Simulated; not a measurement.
# Li3MnH: one candidate of a structure search, part 3 of 3

Aim: relax a trial structure of Li3MnH and see where it ends.

DFT PBE, scalar-relativistic, plane waves, PAW.

### 6 Relaxation repeated from the relaxed cell

Input file input.yaml:

```yaml
crystal:
  lattice:
    - [4.056236599, 0.0, 0.0]
    - [0.0, 4.056236599, 0.0]
    - [0.0, 0.0, 4.056236599]
  atoms:
    - { symbol: Li, position: [0.0, 0.5, 0.5] }
    - { symbol: Li, position: [0.5, 0.0, 0.5] }
    - { symbol: Li, position: [0.5, 0.5, 0.0] }
    - { symbol: Mn, position: [0.0, 0.0, 0.0], spin: 4.41 }
    - { symbol: H, position: [0.5, 0.5, 0.5] }
basis:
  ecutwfc: 420
kpoints:
  mp_grid: { grid: [10, 10, 10] }
hamiltonian:
  xc: pbe
scf:
  occupations: { method: gaussian, width: 0.1 }
output:
  forces: true
  stress: true
  eigenvalues: true
  populations: true
  write_density: true
  write_potential: true
  elf: true
  volumetric_format: npy
magnetization:
  spin_polarized: true
relax:
  adjacent_minimum: "off"
  f_tol: 0.01
  max_steps: 80
  cell: { stress_tol: 0.05 }
```

On the command line:

```sh
$ dft run input.yaml --threads 1 --pin off --max-ram 2048MiB --backend cpu --events-out ev --progress --plain --runs-dir out
```

The log of the run (excerpt; [...] marks lines left out):

```text
Warning: RAYON_NUM_THREADS=1 ignored (pool sized by the plan → 1); use --threads N
[...]
Pseudopotentials: kind: paw
Pseudopotential: Li, paw, valence charge 3, recommended cutoff 420 eV (normal), Li.paw
Pseudopotential: Mn, paw, valence charge 15, recommended cutoff 420 eV (normal), Mn.paw
Pseudopotential: H, paw, valence charge 1, recommended cutoff 420 eV (normal), H.paw
Functional definition: PBE
[...]
Crystal: 5 atoms, lattice volume = 66.737 Å³
[...]
    - [0.0, 0.0, 4.056236599]
  atoms:
    - { symbol: Li, position: [0.0, 0.5, 0.5] }
    - { symbol: Li, position: [0.5, 0.0, 0.5] }
    - { symbol: Li, position: [0.5, 0.5, 0.0] }
    - { symbol: Mn, position: [0.0, 0.0, 0.0] }
    - { symbol: H, position: [0.5, 0.5, 0.5] }
--- Löwdin populations: 5 sites ---
  site symbol       q [e]    m [muB]
     0     Li      2.7164    -0.0966
     1     Li      2.7164    -0.0966
     2     Li      2.7164    -0.0966
     3     Mn     14.7350     4.3234
     4      H      1.4708     0.0298
  spilling = 0.025798 (of n_electrons = 25.000000)
```

Wall time 29 s (1 thread of Intel Xeon Platinum 8488C (Sapphire Rapids), shared host); peak memory 0.49 GiB.

Relaxation path:

```csv
step,energy from step 1 (eV/cell),largest force component (eV/Å),pressure (GPa),volume (Å³)
1,0.0000,0.0000,0.02,66.74
2,0.0000,0.0000,0.02,66.74
```

Step 1 is the start. Step 2 repeats the geometry before it on a plane-wave basis chosen anew for that cell, so its energy need not be comparable with the rows above.

|  | before | after | change |
| --- | --- | --- | --- |
| a (Å) | 4.056 | 4.056 | 0.0 % |
| b (Å) | 4.056 | 4.056 | 0.0 % |
| c (Å) | 4.056 | 4.056 | 0.0 % |
| volume (Å³/atom) | 13.35 | 13.35 | 0.0 % |
| shortest distance (Å) | 2.028 | 2.028 | 0.0 % |
| space group (0.01 Å) | Pm-3m | Pm-3m | same |

Forces and stress were held to the start's 48 operations: a distortion of lower symmetry was not tested.

Per atom:

| atom | moment in the atom's sphere (μB) | Löwdin electrons |
| --- | --- | --- |
| Li1 | -0.02 | 2.72 |
| Li2 | -0.02 | 2.72 |
| Li3 | -0.02 | 2.72 |
| Mn4 | 4.01 | 14.73 |
| H5 | 0.02 | 1.47 |

The Löwdin counts miss 0.64 of the 25 electrons, which the atomic orbitals do not span, so they are no charges.

Density in a lattice plane of the grid's cell (edges 4.06 and 4.06 Å, at 0.500 of the third edge), which holds Li and H.

Values in e/Å³, 12 rows by 12 columns:
```
0.10 0.09 0.08 0.07 0.09 1.31 3.22 1.31 0.09 0.07 0.08 0.09
0.09 0.08 0.08 0.07 0.07 0.12 0.23 0.12 0.07 0.07 0.08 0.08
0.07 0.07 0.07 0.07 0.08 0.11 0.12 0.11 0.08 0.07 0.07 0.07
0.14 0.09 0.07 0.08 0.13 0.21 0.25 0.21 0.13 0.08 0.07 0.09
3.60 1.31 0.12 0.11 0.21 0.48 0.73 0.48 0.21 0.11 0.12 1.31
8.19 3.22 0.23 0.12 0.25 0.73 1.37 0.73 0.25 0.12 0.23 3.22
3.60 1.31 0.12 0.11 0.21 0.48 0.73 0.48 0.21 0.11 0.12 1.31
0.14 0.09 0.07 0.08 0.13 0.21 0.25 0.21 0.13 0.08 0.07 0.09
0.07 0.07 0.07 0.07 0.08 0.11 0.12 0.11 0.08 0.07 0.07 0.07
0.09 0.08 0.08 0.07 0.07 0.12 0.23 0.12 0.07 0.07 0.08 0.08
0.10 0.09 0.08 0.07 0.09 1.31 3.22 1.31 0.09 0.07 0.08 0.09
0.10 0.10 0.09 0.07 0.14 3.60 8.19 3.60 0.14 0.07 0.09 0.10
```
Columns run along the first of these edges and rows up along the second, over one cell in 12 and 12 even steps from the bottom left corner. Atoms in the plane (fractional): Li at (0.00, 0.50), Li at (0.50, 0.00), H at (0.50, 0.50).

ELF in the same plane.

Ten even steps from ' ' (0.01) to '@' (1.00):
```
######**++--..    --%%@@@@@@%%--    ..--++**####
####****++--..      --**##**--      ..--++****##
****++++==--::          ..          ::--==++++**
========--::::....              ....::::--======
......::::::::::::--------------::::::::::::....
        ....::--++**##%%%%%%##**++--::....      
::..      ..::++##%%@@@@@@@@@@%%##++::..      ..
##**--..    --**%%@@@@@@@@@@@@@@%%**--    ..--**
@@@@##--    --##@@@@@@@@@@@@@@@@@@##--    --##@@
@@@@%%--    --##@@@@@@@@@@@@@@@@@@##--    --%%@@
@@@@##--    --##@@@@@@@@@@@@@@@@@@##--    --##@@
##**--..    --**%%@@@@@@@@@@@@@@%%**--    ..--**
::..      ..::++##%%@@@@@@@@@@%%##++::..      ..
        ....::--++**##%%%%%%##**++--::....      
......::::::::::::--------------::::::::::::....
========--::::....              ....::::--======
****++++==--::          ..          ::--==++++**
####****++--..      --**##**--      ..--++****##
######**++--..    --%%@@@@@@%%--    ..--++**####
######**++--..    ==%%@@@@@@%%==    ..--++**####
```
Columns run along the first of these edges and rows up along the second, over one cell in 24 and 20 even steps from the bottom left corner. Atoms in the plane (fractional): Li at (0.00, 0.50), Li at (0.50, 0.00), H at (0.50, 0.50).

Both are smooth fields of the valence electrons: close to the nuclei they are not physical.

Spin density (up less down) in a lattice plane of the grid's cell (edges 4.06 and 4.06 Å, at 0.500 of the third edge), which holds Li and H.

Ten even steps from '0' (-0.02 e/Å³) to '9' (0.05 e/Å³):
```
000001111222222211110000
000001112222222221110000
000011112222222221111000
001111112222222221111110
111111122222222222111111
111112222233333222221111
222222222333433322222222
222222223345554332222222
122222233457875433222222
122222233468986433222222
122222233457875433222222
222222223345554332222222
222222222333433322222222
111112222233333222221111
111111122222222222111111
001111112222222221111110
000011112222222221111000
000001112222222221110000
000001111222222211110000
000000111221112211100000
```
Columns run along the first of these edges and rows up along the second, over one cell in 24 and 20 even steps from the bottom left corner. Atoms in the plane (fractional): Li at (0.00, 0.50), Li at (0.50, 0.00), H at (0.50, 0.50).

Maxima of ELF outside the ion cores: 1.00 at H; 0.78 between the atoms, 1.9 Å from Mn.

### 7 Outcome

The summary covers parts 1 to 3. Changes of volume or cell count from the first structure of part 1.

```
                                                              quantity                                                                      value
                                symmetry at the end (tolerance 0.05 Å)                                                space group Pm-3m (No. 221)
                                                     conventional cell  a = 4.056 Å, b = 4.056 Å, c = 4.056 Å, α = 90.00°, β = 90.00°, γ = 90.00°
                                                                volume                                                              13.35 Å³/atom
energy over the elements (uncorrected; H, N, O, F and Cl as molecules)                                                              +0.22 eV/atom
                                                       gap on the mesh                                                               none (metal)
                                                          total moment                                                               3.84 μB/cell
```

The space group Pm-3m (No. 221) is kept, and the volume per atom grows by 11.1 % from the first guess. With a positive formation energy it can't be a ground state. No finished test with a distortion of lower symmetry is shown, so the end may be a saddle point. Other magnetic orders were not searched.
